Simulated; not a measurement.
**Molecular dynamics of K2CuPCO7**

Input file:

```yaml
accuracy: low
crystal:
  lattice:
    - [5.24061, 0.0, 0.0]
    - [0.0, 7.84341, 0.0]
    - [-0.001219, 0.0, 9.244402]
  atoms:
    - { symbol: K, position: [0.757482, 0.022242, 0.746425] }
    - { symbol: K, position: [0.757482, 0.477758, 0.746425] }
    - { symbol: K, position: [0.242518, 0.522242, 0.253575] }
    - { symbol: K, position: [0.242518, 0.977758, 0.253575] }
    - { symbol: Cu, position: [0.226902, 0.75, 0.645247] }
    - { symbol: Cu, position: [0.773098, 0.25, 0.354753] }
    - { symbol: P, position: [0.284045, 0.25, 0.57463] }
    - { symbol: P, position: [0.715955, 0.75, 0.42537] }
    - { symbol: C, position: [0.27154, 0.75, 0.90237] }
    - { symbol: C, position: [0.72846, 0.25, 0.09763] }
    - { symbol: O, position: [0.716037, 0.25, 0.963254] }
    - { symbol: O, position: [0.057669, 0.75, 0.828685] }
    - { symbol: O, position: [0.466161, 0.75, 0.81288] }
    - { symbol: O, position: [0.245381, 0.087078, 0.662886] }
    - { symbol: O, position: [0.245381, 0.412922, 0.662886] }
    - { symbol: O, position: [0.88145, 0.75, 0.567723] }
    - { symbol: O, position: [0.576055, 0.25, 0.52209] }
    - { symbol: O, position: [0.423945, 0.75, 0.47791] }
    - { symbol: O, position: [0.11855, 0.25, 0.432277] }
    - { symbol: O, position: [0.754619, 0.587078, 0.337114] }
    - { symbol: O, position: [0.754619, 0.912922, 0.337114] }
    - { symbol: O, position: [0.533839, 0.25, 0.18712] }
    - { symbol: O, position: [0.942331, 0.25, 0.171315] }
    - { symbol: O, position: [0.283963, 0.75, 0.036746] }
basis:
  ecutwfc: 420.0
kpoints:
  mp_grid: { grid: [2, 1, 1] }
hamiltonian:
  xc: pbe
scf:
  occupations: { method: fermi_dirac, width: 0.05 }
  lower_state_search: "off"
md:
  timestep: 1
  n_steps: 360
  ensemble: nve
  temperature: 910.0
  initial_velocities: maxwell_boltzmann
  seed: 916050
```

Run as:

```bash
$ dft run input.yaml --threads 1 --pin off --max-ram 3072MiB --backend cpu --events-out ev --progress --plain --runs-dir out
```

It starts from an unrelaxed structure (largest force component 0.66 eV/Å).

Output, in part (step lines):

```
md step     0: t =     0.00 fs  T =   910.0 K  F+E_penalty+E_count = -29363.72628429 eV  E_kin = 2.705412 eV  conserved = -29361.02087251 eV  (15 SCF iters)
md step     1: t =     1.00 fs  T =   901.3 K  F+E_penalty+E_count = -29363.70043531 eV  E_kin = 2.679641 eV  conserved = -29361.02079445 eV  (12 SCF iters)
md step     2: t =     2.00 fs  T =   875.4 K  F+E_penalty+E_count = -29363.62300387 eV  E_kin = 2.602672 eV  conserved = -29361.02033213 eV  (12 SCF iters)
md step     3: t =     3.00 fs  T =   834.8 K  F+E_penalty+E_count = -29363.50153444 eV  E_kin = 2.481988 eV  conserved = -29361.01954597 eV  (12 SCF iters)
md step     4: t =     4.00 fs  T =   783.8 K  F+E_penalty+E_count = -29363.34865920 eV  E_kin = 2.330108 eV  conserved = -29361.01855156 eV  (11 SCF iters)
md step     5: t =     5.00 fs  T =   727.5 K  F+E_penalty+E_count = -29363.18025975 eV  E_kin = 2.162756 eV  conserved = -29361.01750413 eV  (6 SCF iters)
md step     6: t =     6.00 fs  T =   671.5 K  F+E_penalty+E_count = -29363.01302337 eV  E_kin = 1.996458 eV  conserved = -29361.01656570 eV  (4 SCF iters)
md step     7: t =     7.00 fs  T =   620.9 K  F+E_penalty+E_count = -29362.86189733 eV  E_kin = 1.846030 eV  conserved = -29361.01586713 eV  (4 SCF iters)
[... lines left out ...]
md step   360: t =   360.00 fs  T =   380.5 K  F+E_penalty+E_count = -29362.14918611 eV  E_kin = 1.131251 eV  conserved = -29361.01793465 eV  (10 SCF iters)
```

The steps, from the saved trajectory:

```csv
time (fs),T (K),potential energy less start (eV),conserved less start (meV/atom)
0.0,910,0.000,0.00
12.0,523,1.155,0.18
24.0,532,1.129,0.17
36.0,529,1.137,0.16
48.0,473,1.301,0.14
60.0,545,1.089,0.11
72.0,402,1.515,0.20
84.0,526,1.145,0.12
96.0,467,1.319,0.13
108.0,409,1.493,0.14
120.0,406,1.503,0.18
132.0,398,1.525,0.15
144.0,479,1.284,0.10
156.0,527,1.140,0.10
168.0,438,1.408,0.15
180.0,475,1.298,0.18
192.0,581,0.981,0.12
204.0,458,1.347,0.18
216.0,581,0.982,0.11
228.0,380,1.581,0.16
240.0,377,1.589,0.15
252.0,524,1.150,0.10
264.0,395,1.534,0.19
276.0,580,0.984,0.10
288.0,622,0.859,0.12
300.0,486,1.266,0.17
312.0,585,0.969,0.14
324.0,548,1.080,0.16
336.0,504,1.209,0.13
348.0,470,1.312,0.12
360.0,381,1.577,0.12
```

The run went to its last step. The conserved energy stayed within 0.23 meV per atom of its start (net change 0.12 meV per atom), so the integration is sound. The temperature averaged 0.55 of the 910 K drawn at the start: a run that starts near a minimum puts about half its kinetic energy into the potential. A run of 0.36 ps of so small a system gives no equilibrium averages. Limits of this set-up: coarse k mesh, low accuracy level.

Mean squared displacements from the first frame to the last, about the centre of mass: K 0.08 Å², Cu 0.06 Å², P 0.04 Å², C 0.07 Å², O 0.25 Å².

Last frame:

```xyz
24
Lattice="5.2406 0.0000 0.0000 0.0000 7.8434 0.0000 -0.0012 0.0000 9.2444" Properties=species:S:1:pos:R:3
K 3.972 0.007 6.933
K 3.951 3.729 6.817
K 1.204 4.323 2.178
K 1.467 7.851 2.682
Cu 1.088 5.841 5.767
Cu 4.186 2.000 3.515
P 1.489 1.839 5.469
P 3.778 5.879 3.717
C 1.412 5.839 8.110
C 3.732 2.050 1.167
O 3.354 1.834 9.220
O 0.259 5.742 7.499
O 2.396 5.819 7.223
O 1.611 0.528 6.201
O 0.963 2.978 6.367
O 4.833 5.261 4.704
O 2.980 2.260 5.070
O 2.217 5.520 4.154
O 0.750 1.775 4.081
O 3.696 5.136 2.398
O 3.835 7.444 3.529
O 2.954 2.413 2.184
O 4.943 1.879 1.621
O 1.487 5.985 0.102
```

The run took 26 min on 1 thread of Arm Neoverse V1, with other jobs on the host, peak memory 0.69 GiB.
